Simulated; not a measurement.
# Sr3MgO4 from SrO and MgO: reaction energy in Python

The task is a reaction energy, for Sr3MgO4 from SrO and MgO.


Program: an electronic-structure code, driven from Python. Level of theory: DFT PBE, plane waves, PAW. These are calculated values, not measurements.

## 1. The structure

Sr3MgO4 Pmmm: Symmetry: Pmmm, No. 47, orthorhombic system. The conventional cell has a = 3.507 Å, b = 5.076 Å, c = 7.118 Å, α = 90.00°, β = 90.00°, γ = 90.00°. Sr (site symmetry mm2) has 6 O at 2.44 to 2.56 Å as nearest neighbours. Around Sr (site symmetry mmm) lie 6 O at 2.54 to 2.67 Å. Mg (site symmetry mmm) is surrounded by 6 O at 2.34 to 2.54 Å. Only part of the 6 independent sites is listed.

SrO Fm-3m: It takes space group Fm-3m (No. 225, cubic). The conventional cell has a = 5.133 Å, b = 5.133 Å, c = 5.133 Å, α = 90.00°, β = 90.00°, γ = 90.00°. Sr (site symmetry m-3m) has 6 O at 2.57 Å as nearest neighbours. Around O (site symmetry m-3m) lie 6 Sr at 2.57 Å.

MgO Fm-3m: Symmetry: Fm-3m, No. 225, cubic system. Conventional cell: a = 4.217 Å, b = 4.217 Å, c = 4.217 Å, α = 90.00°, β = 90.00°, γ = 90.00°. Mg (site symmetry m-3m) is surrounded by 6 O at 2.11 Å. O (site symmetry m-3m) has 6 Mg at 2.11 Å as nearest neighbours.

The script holds or builds the structure itself.

## 2. The code

Contents of run_reaction.py:

```python
'''Reaction energy of Sr3MgO4 from SrO and MgO, after relaxing atoms and volume at fixed cell shape.'''

from collections import Counter

import dft as az
import numpy as np

PHASES = {
    'Sr3MgO4 Pmmm': (
        [[3.506967, 0.0, 0.0], [0.0, 5.075761, 0.0], [0.0, 0.0, 7.117691]],
        [
            ('Sr', [0.5, 0.5, 0.238859]),
            ('Sr', [0.0, 0.0, 0.5]),
            ('Sr', [0.5, 0.5, 0.761141]),
            ('Mg', [0.0, 0.0, 0.0]),
            ('O', [0.0, 0.5, 0.5]),
            ('O', [0.5, 0.0, 0.781966]),
            ('O', [0.0, 0.5, 0.0]),
            ('O', [0.5, 0.0, 0.218034]),
        ],
    ),
    'SrO Fm-3m': (
        [[0.0, 2.5663, 2.5663], [2.5663, 0.0, 2.5663], [2.5663, 2.5663, 0.0]],
        [
            ('Sr', [0.5, 0.5, 0.5]),
            ('O', [0.0, 0.0, 0.0]),
        ],
    ),
    'MgO Fm-3m': (
        [[0.0, 2.1085, 2.1085], [2.1085, 0.0, 2.1085], [2.1085, 2.1085, 0.0]],
        [
            ('Mg', [0.0, 0.0, 0.0]),
            ('O', [0.5, 0.5, 0.5]),
        ],
    ),
}


def build(vectors, sites):
    crystal = az.Crystal(lattice=az.Lattice.of(vectors))
    for symbol, position in sites:
        crystal = crystal.atom(symbol, position)
    return crystal


def solve(name, crystal):
    calc = (
        crystal.calculation()
        .functional('pbe')
        .basis(38 * az.Ry)
        .kpoints(spacing=0.3)
        .occupations('fixed')
        .stress()
    )
    calc = calc.relax(force_tolerance=0.01, max_steps=60, fix_cell=['shape'])
    return calc.run()


def counts(outcome):
    return Counter(site.symbol for site in outcome.lattice.sites)


def volume_per_atom(outcome):
    return abs(np.linalg.det(outcome.lattice.cell_ang)) / len(outcome.lattice.sites)

phases = {name: build(*cell) for name, cell in PHASES.items()}

done = {}
for name, crystal in phases.items():
    done[name] = solve(name, crystal)
    print(f'{name}: {done[name].report["free_energy_ev"]:.4f} eV, {len(done[name].lattice.sites)} atoms')

# cells of each reactant that make one cell of the product
elements = sorted(counts(done['Sr3MgO4 Pmmm']))
matrix = np.array([[counts(done[name])[e] for name in ('SrO Fm-3m', 'MgO Fm-3m')] for e in elements], float)
x = np.linalg.lstsq(matrix, [counts(done['Sr3MgO4 Pmmm'])[e] for e in elements], rcond=None)[0]
energy = done['Sr3MgO4 Pmmm'].report['free_energy_ev'] - sum(k * done[name].report['free_energy_ev'] for k, name in zip(x, ('SrO Fm-3m', 'MgO Fm-3m')))
n = len(done['Sr3MgO4 Pmmm'].lattice.sites)
before = sum(k * len(done[name].lattice.sites) * volume_per_atom(done[name]) for k, name in zip(x, ('SrO Fm-3m', 'MgO Fm-3m'))) / n
print(f'{x[0]:.3f} cells of SrO Fm-3m + {x[1]:.3f} cells of MgO Fm-3m -> 1 cell of Sr3MgO4 Pmmm')
print(f'reaction energy {1000 * energy / n:+.1f} meV/atom ({96.4853 * energy / n:+.2f} kJ per mole of atoms)')
print(f'volume per atom {before:.3f} -> {volume_per_atom(done["Sr3MgO4 Pmmm"]):.3f} A^3')
```

## 3. What the engine is handed

The package turns the script's settings into the engine's input (first run):

```yaml
crystal:
  lattice:
    - [3.506967, 0.0, 0.0]
    - [0.0, 5.075761, 0.0]
    - [0.0, 0.0, 7.117691]
  atoms:
    - { symbol: Sr, position: [0.5, 0.5, 0.238859] }
    - { symbol: Sr, position: [0.0, 0.0, 0.5] }
    - { symbol: Sr, position: [0.5, 0.5, 0.761141] }
    - { symbol: Mg, position: [0.0, 0.0, 0.0] }
    - { symbol: O, position: [0.0, 0.5, 0.5] }
    - { symbol: O, position: [0.5, 0.0, 0.781966] }
    - { symbol: O, position: [0.0, 0.5, 0.0] }
    - { symbol: O, position: [0.5, 0.0, 0.218034] }
basis:
  ecutwfc: 517.016338673772
kpoints:
  mp_grid:
    kspacing: 0.3
hamiltonian:
  xc: pbe
scf:
  occupations:
    method: fixed
relax:
  f_tol: 0.01
  max_steps: 60
  cell:
    fix: [shape]
output:
  stress: true
```

## 4. Running it

Command:

```console
$ python run_reaction.py
```

What it wrote:

```text
Sr3MgO4 Pmmm: -14836.7280 eV, 8 atoms
SrO Fm-3m: -4114.6344 eV, 2 atoms
MgO Fm-3m: -2494.1444 eV, 2 atoms
3.000 cells of SrO Fm-3m + 1.000 cells of MgO Fm-3m -> 1 cell of Sr3MgO4 Pmmm
reaction energy +164.9 meV/atom (+15.91 kJ per mole of atoms)
volume per atom 15.548 -> 15.743 A^3
```

It took 46 s on 1 thread of Arm Neoverse V2, shared host; peak memory 0.52 GiB.

## 5. Inputs of later runs

The engine's inputs for the other runs:

Run 2, against run 1:

```diff
@@ -3,3 +3,3 @@
-    - [3.506967, 0.0, 0.0]
-    - [0.0, 5.075761, 0.0]
-    - [0.0, 0.0, 7.117691]
+    - [0.0, 2.5663, 2.5663]
+    - [2.5663, 0.0, 2.5663]
+    - [2.5663, 2.5663, 0.0]
@@ -7,8 +7,2 @@
-    - { symbol: Sr, position: [0.5, 0.5, 0.238859] }
-    - { symbol: Sr, position: [0.0, 0.0, 0.5] }
-    - { symbol: Sr, position: [0.5, 0.5, 0.761141] }
-    - { symbol: Mg, position: [0.0, 0.0, 0.0] }
-    - { symbol: O, position: [0.0, 0.5, 0.5] }
-    - { symbol: O, position: [0.5, 0.0, 0.781966] }
-    - { symbol: O, position: [0.0, 0.5, 0.0] }
-    - { symbol: O, position: [0.5, 0.0, 0.218034] }
+    - { symbol: Sr, position: [0.5, 0.5, 0.5] }
+    - { symbol: O, position: [0.0, 0.0, 0.0] }
```

Run 3, against run 1:

```diff
@@ -3,3 +3,3 @@
-    - [3.506967, 0.0, 0.0]
-    - [0.0, 5.075761, 0.0]
-    - [0.0, 0.0, 7.117691]
+    - [0.0, 2.1085, 2.1085]
+    - [2.1085, 0.0, 2.1085]
+    - [2.1085, 2.1085, 0.0]
@@ -7,3 +6,0 @@
-    - { symbol: Sr, position: [0.5, 0.5, 0.238859] }
-    - { symbol: Sr, position: [0.0, 0.0, 0.5] }
-    - { symbol: Sr, position: [0.5, 0.5, 0.761141] }
@@ -11,4 +8 @@
-    - { symbol: O, position: [0.0, 0.5, 0.5] }
-    - { symbol: O, position: [0.5, 0.0, 0.781966] }
-    - { symbol: O, position: [0.0, 0.5, 0.0] }
-    - { symbol: O, position: [0.5, 0.0, 0.218034] }
+    - { symbol: O, position: [0.5, 0.5, 0.5] }
```

## 6. Run by run

The 3 runs, in the order started:

| run | system | space group at the end | energy (eV/atom) | final volume (Å³/atom) | gap on the mesh (eV) | SCF cycles in all | CPU time (s) |
| --- | --- | --- | --- | --- | --- | --- | --- |
| 1 | Sr3MgO4 (8 atoms) | Pmmm | -1854.5910 | 15.74 | 2.99 | 28 | 39 |
| 2 | SrO (2 atoms) | Fm-3m | -2057.3172 | 17.52 | 3.33 | 26 | 4.2 |
| 3 | MgO (2 atoms) | Fm-3m | -1247.0722 | 9.62 | 4.46 | 25 | 2.7 |

Totals carry meaning only in balanced differences at one level of theory.

## 7. The relaxation of run 1, step by step

Relaxation path:

```csv
step,energy from step 1 (eV/cell),largest force component (eV/Å),pressure (GPa),volume (Å³)
1,0.0000,0.0673,-0.58,126.70
2,0.0012,0.1155,0.68,125.11
3,-0.0020,0.0037,0.00,125.94
4,-0.0019,0.0037,0.00,125.94
```

Step 1 is the start. Step 4 repeats the geometry before it on a plane-wave basis chosen anew for that cell, so its energy need not be comparable with the rows above. Step 2 was tried and not accepted.

|  | before | after | change |
| --- | --- | --- | --- |
| a (Å) | 3.507 | 3.500 | -0.2 % |
| b (Å) | 5.076 | 5.066 | -0.2 % |
| c (Å) | 7.118 | 7.104 | -0.2 % |
| volume (Å³/atom) | 15.84 | 15.74 | -0.6 % |
| shortest distance (Å) | 2.342 | 2.342 | 0.0 % |
| space group (0.01 Å) | Pmmm | Pmmm | same |

The run keeps the 8 symmetry operations of the start, so it could not have lowered the symmetry.

## 8. Path of the relaxation of run 2

Relaxation path:

```
step  E - E(step 1) (eV/cell)  largest force component (eV/Å)  pressure (GPa)  volume (Å³)
   1                   0.0000                          0.0000            3.32        33.80
   2                  -0.0034                          0.0000           -2.50        36.18
   3                  -0.0124                          0.0000           -0.17        35.12
   4                  -0.0125                          0.0000            0.01        35.05
   5                  -0.0125                          0.0000            0.01        35.05
```

Step 1 is the start. Step 5 repeats the geometry before it on a plane-wave basis chosen anew for that cell, so its energy need not be comparable with the rows above.

Lengths and angles in the start's conventional setting:

|  | before | after | change |
| --- | --- | --- | --- |
| a (Å) | 5.133 | 5.195 | +1.2 % |
| b (Å) | 5.133 | 5.195 | +1.2 % |
| c (Å) | 5.133 | 5.195 | +1.2 % |
| volume (Å³/atom) | 16.90 | 17.52 | +3.7 % |
| shortest distance (Å) | 2.566 | 2.597 | +1.2 % |
| space group (0.01 Å) | Fm-3m | Fm-3m | same |

Forces and stress were held to the start's 48 operations: a distortion of lower symmetry was not tested.

## 9. Summary of results

| quantity | value |
| --- | --- |
| reaction energy | +164.9 meV/atom |
| runs compared | 3 |
| energy against the phases it is made from | +165 meV/atom |

**Reading.** The reaction energy is +164.9 meV an atom, so the product lies above the reactants. The volume per atom goes from 15.548 to 15.743 Å³ (+1.3 %). In run 1, over 1 move the cell shrank by 0.6 % in volume, and the space group stayed Pmmm. In run 2, the volume grew by 3.7 % over 3 moves, and the space group stayed Fm-3m. What to keep in mind:
- Atoms and volume are relaxed with the cell's shape held, which in cells of lower than cubic symmetry can hide stresses and shift volumes.
- The reactants and the product are the structures named, not necessarily the lowest of each compound, so sign and change of volume hang on that choice. A semilocal functional's error on such energies is often 0.05 to 0.1 eV an atom, and 0.1 to 0.3 eV against gases such as O2 or F2. Whether this is the phase that is stable at ambient conditions was not tested.
